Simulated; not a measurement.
# C: a line through a two-coordinate scan, part 2 of 2

How does the energy of C (P6_3mc, No. 186; 12 atoms in the cell) vary with shift of C8 along [0 0 1], at volume per atom at fixed shape = 14.30 Å³?

DFT LDA, scalar-relativistic, plane waves, PAW. Earlier steps stand in the parts before.

## 7. Point (0.113 Å, 14.30 Å³)

File input.yaml:

```yaml
crystal:
  lattice:
    - [2.553753331, 0.0, 0.0]
    - [-1.2768766655, 2.2116152596, 0.0]
    - [0.0, 0.0, 30.3871168463]
  atoms:
    - { symbol: C, position: [0.6666666667, 0.3333333333, 0.0014381788] }
    - { symbol: C, position: [0.6666666667, 0.3333333333, 0.5014563039] }
    - { symbol: C, position: [0.6666666667, 0.3333333333, 0.7298539282] }
    - { symbol: C, position: [0.6666666667, 0.3333333333, 0.2298723132] }
    - { symbol: C, position: [0.0, 0.0, 0.6156893956] }
    - { symbol: C, position: [0.3333333333, 0.6666666667, 0.2298539282] }
    - { symbol: C, position: [0.0, 0.0, 0.1156893956] }
    - { symbol: C, position: [0.6666666667, 0.3333333333, 0.6195642792] }
    - { symbol: C, position: [0.3333333333, 0.6666666667, 0.7298723132] }
    - { symbol: C, position: [0.3333333333, 0.6666666667, 0.1195642792] }
    - { symbol: C, position: [0.3333333333, 0.6666666667, 0.5014381788] }
    - { symbol: C, position: [0.3333333333, 0.6666666667, 0.0014563039] }
basis:
  ecutwfc: 520.0
kpoints:
  mp_grid: { grid: [18, 18, 2] }
hamiltonian:
  xc: lda
  pseudopotentials: { kind: paw, paw: { folder: soft_1 } }
scf:
  occupations: { method: gaussian, width: 0.15 }
output:
  forces: true
  stress: true
  eigenvalues: true
```

Launch:

```sh
$ dft run input.yaml --threads 4 --pin off --max-ram 8192MiB --backend cpu --events-out ev --progress --plain --runs-dir out
```

Output, shortened:

```text
[...]
SCF converged after 9 iterations
Free energy (F): -2914.026365 eV
[...]
E sigma→0 (E₀):  -2914.024292 eV
Entropy (-TS):   -0.004146 eV (-0.345 meV/atom)
Fermi energy:    2.302933 eV
[...]
--- Forces (eV/Å), atoms counted from 1 ---
  atom   1  C      0.00000000     0.00000000     0.02271069
  atom   2  C     -0.00000000     0.00000000     0.01050821
  atom   3  C      0.00000000     0.00000000    -0.01760352
  atom   4  C      0.00000000     0.00000000    -0.00476978
  atom   5  C     -0.00000000     0.00000000     2.03408519
  atom   6  C      0.00000000    -0.00000000    -0.01760352
  atom   7  C     -0.00000000    -0.00000000     2.03408519
  atom   8  C     -0.00000000    -0.00000000    -2.04472702
[...]
--- Stress (GPa, compression-positive) ---
      -30.901663      -0.000000       0.000000
        0.000000     -30.901663       0.000000
        0.000000       0.000000      -0.809183
  P = ⅓ Tr σ = -20.8708 GPa (-208.708 kbar)
--- Band table (eV; the first three rows and the last of 74) ---
[...]
```

It took 19 s on 4 threads of AMD EPYC 7R43 (Zen 3), shared host; peak memory 0.82 GiB.

On the map this point reads 146 meV/atom.

## 8. Changing settings: xc pbesol, dr2_threshold 1.0e-05, ecutwfc left out

input.yaml, as its differences from that of step 7:

```diff
@@ -18,4 +18,2 @@
     - { symbol: C, position: [0.3333333333, 0.6666666667, 0.0014563039] }
-basis:
-  ecutwfc: 520.0
 kpoints:
@@ -23,3 +21,3 @@
 hamiltonian:
-  xc: lda
+  xc: pbesol
   pseudopotentials: { kind: paw, paw: { folder: soft_1 } }
@@ -27,5 +25,6 @@
   occupations: { method: gaussian, width: 0.15 }
+  convergence: { dr2_threshold: 1.0e-05 }
 output:
   forces: true
+  eigenvalues: true
   stress: true
-  eigenvalues: true
```

Launch:

```sh
$ dft run input.yaml --threads 4 --pin off --max-ram 8192MiB --backend cpu --events-out ev --progress --plain --runs-dir out
```

Output, shortened:

```text
Warning: <dir> the record states the generating functional pbe (its physics header spells it `PBE`), which answers neither for hamiltonian.xc's functional nor for the pbesol family's — results may be inconsistent (PPs are generated against a specific XC)
Warning: scf.convergence.dr2_threshold = 1e-5 eV is looser than this run's default, which is 1e-7 eV or tighter. The error in the forces grows as the threshold's square root, so leave the key out unless less accurate forces are enough
Warning: output.stress: scf.convergence.dr2_threshold = 1e-5 eV is looser than the 1.2e-9 eV advised for a printed stress (1e-10 eV for each atom of the cell: 12). What an SCF threshold leaves in a stress goes as its square root, and in the free energy as the threshold itself, and one [...]
Warning: RAYON_NUM_THREADS=4 ignored (pool sized by the plan → 4); use --threads N
[...]
[... 2 set-up lines as earlier in the session ...]
Functional definition: PBEsol
[...]
Crystal: 12 atoms, lattice volume = 171.624 Å³
Basis set: ecut = 420 eV, 3419 PW (Γ), exchange–correlation on 36×36×432 points (8 copies of the dense FFT grid, shifted against one another)
Bands: 36, of which v1, the nominal top of the filled ones, is band 24 counted from 1 (23 counted from 0)
[... 2 set-up lines as earlier in the session ...]
k-points: 74 of 648
[...]
SCF iter   1: F=—  HF=-2963.428441 eV  |F-HF|=—  |Δ(HF+E_count)|=         —  Δρ=8.58e-2  dr2=1.06e1  ethr=3.10e-3  ⟨swp⟩=8.7  Hψ=14290  notcnv=0  defer=10
[...]
SCF iter   8: F=-2958.932367 eV  HF=-2958.932367 eV  |F-HF|=2.91e-7  |Δ(HF+E_count)|=   2.09e-6  Δρ=1.27e-5  dr2=5.10e-7  ethr=2.08e-8  ⟨swp⟩=29.3  Hψ=22073  notcnv=0
[...]
SCF converged after 8 iterations
Free energy (F): -2958.932367 eV
[...]
E sigma→0 (E₀):  -2958.930293 eV
Entropy (-TS):   -0.004147 eV (-0.346 meV/atom)
Fermi energy:    2.510691 eV
[...]
--- Forces (eV/Å), atoms counted from 1 ---
  atom   1  C     -0.00000000     0.00000000    -0.00089752
  atom   2  C     -0.00000000     0.00000000    -0.01375386
  atom   3  C      0.00000000     0.00000000     0.01002702
  atom   4  C      0.00000000     0.00000000     0.01977800
  atom   5  C      0.00000000     0.00000000     1.94988310
  atom   6  C      0.00000000    -0.00000000     0.01002702
  atom   7  C     -0.00000000    -0.00000000     1.94988310
  atom   8  C     -0.00000000    -0.00000000    -1.96525649
[...]
--- Stress (GPa, compression-positive) ---
      -26.806739      -0.000000       0.000000
        0.000000     -26.806739      -0.000000
        0.000000      -0.000000      -0.148433
  P = ⅓ Tr σ = -17.9206 GPa (-179.206 kbar)
--- Band table (eV; the first three rows and the last of 74) ---
[...]
```

Wall time 14 s (4 threads of AMD EPYC 7R43 (Zen 3), shared host); peak memory 0.7 GiB.

```tsv
run	ending	energy change	pressure (GPa)	gap (eV)	force (eV/Å)	cycles	time
step 7	converged	-	-20.9	0.02	2.04	9	19 s
variant	converged	not comparable	-17.9	0.02	1.97	8	14 s
```

Total energies don't compare across a change of functional; the pressure goes from -20.9 to -17.9 GPa and the largest force goes from 2.04 to 1.97 eV/Å. The cutoff changed too.

## 9. Point (0.169 Å, 14.30 Å³)

input.yaml, as its differences from that of step 7:

```diff
@@ -13,5 +13,5 @@
     - { symbol: C, position: [0.0, 0.0, 0.1156893956] }
-    - { symbol: C, position: [0.6666666667, 0.3333333333, 0.6195642792] }
+    - { symbol: C, position: [0.6666666667, 0.3333333333, 0.6214997648] }
     - { symbol: C, position: [0.3333333333, 0.6666666667, 0.7298723132] }
-    - { symbol: C, position: [0.3333333333, 0.6666666667, 0.1195642792] }
+    - { symbol: C, position: [0.3333333333, 0.6666666667, 0.1214997648] }
     - { symbol: C, position: [0.3333333333, 0.6666666667, 0.5014381788] }
```

Launch:

```sh
$ dft run input.yaml --threads 4 --pin off --max-ram 8192MiB --backend cpu --events-out ev --progress --plain --runs-dir out
```

Output, shortened:

```text
[...]
SCF converged after 9 iterations
Free energy (F): -2913.726034 eV
[...]
E sigma→0 (E₀):  -2913.723985 eV
Entropy (-TS):   -0.004098 eV (-0.341 meV/atom)
Fermi energy:    2.295388 eV
[...]
--- Forces (eV/Å), atoms counted from 1 ---
  atom   1  C      0.00000000     0.00000000     0.02602508
  atom   2  C      0.00000000     0.00000000     0.01071571
  atom   3  C     -0.00000000     0.00000000    -0.02261716
  atom   4  C     -0.00000000     0.00000000     0.00136927
  atom   5  C      0.00000000     0.00000000     3.04558499
  atom   6  C      0.00000000    -0.00000000    -0.02261716
  atom   7  C      0.00000000    -0.00000000     3.04558499
  atom   8  C     -0.00000000    -0.00000000    -3.06087136
[...]
--- Stress (GPa, compression-positive) ---
      -30.765365       0.000000       0.000000
        0.000000     -30.765365       0.000000
        0.000000       0.000000      -1.384415
  P = ⅓ Tr σ = -20.9717 GPa (-209.717 kbar)
--- Band table (eV; the first three rows and the last of 74) ---
[...]
```

It took 15 s on 4 threads of AMD EPYC 7R43 (Zen 3), shared host; peak memory 0.8 GiB.

That is 171 meV/atom from the zero.

## 10. What came out

The summary covers parts 1 to 2.

```
shift of C8 along [0 0 1], its symmetry partners moved as symmetry demands (measured in the relaxed cell) (Å)  step  energy (meV/atom)  slope (meV/atom per Å)  pressure (GPa)  band gap on the k-mesh (eV)  largest force on an atom (eV/Å)
                                                                                                       −0.169     3                171                    −533         −20.972                        0.029                             3.06
                                                                                                       −0.113     4                146                    −356         −20.871                        0.016                             2.04
                                                                                                       −0.056     5                131                    −178         −20.807                        0.007                             1.02
                                                                                                        0.000     6                126                       0         −20.785                        0.004                             0.01
                                                                                                        0.056     –                131                     178         −20.807                        0.007                             1.02
                                                                                                        0.113     7                146                     356         −20.871                        0.016                             2.04
                                                                                                        0.169     9                171                     533         −20.972                        0.029                             3.06
```

Energies count from the relaxed crystal. Rows without a step come from runs not printed here or follow by symmetry. Slopes come from the forces (and the stress, where the cell changes), not from differences of energies.

```tsv
run	outcome
step 8, run with xc pbesol, dr2_threshold 1.0e-05, ecutwfc left out (against step 7)	converged; the pressure goes from -20.9 to -17.9 GPa; the largest force goes from 2.04 to 1.97 eV/Å
```

**Reading.** Along the line the energy is lowest at 0.000 Å, 126 meV/atom from the zero. A fit to energies and slopes at the lowest point and its two neighbours puts the minimum at 0.0000 Å, with a curvature of about 3200 meV/atom per Å². The highest point computed, at 0.169 Å, lies 45 meV/atom above the lowest. This is one cut through a surface in two coordinates; the map's lowest point lies off it. A rigid map gives upper bounds: relaxing the other coordinates can only lower a point.
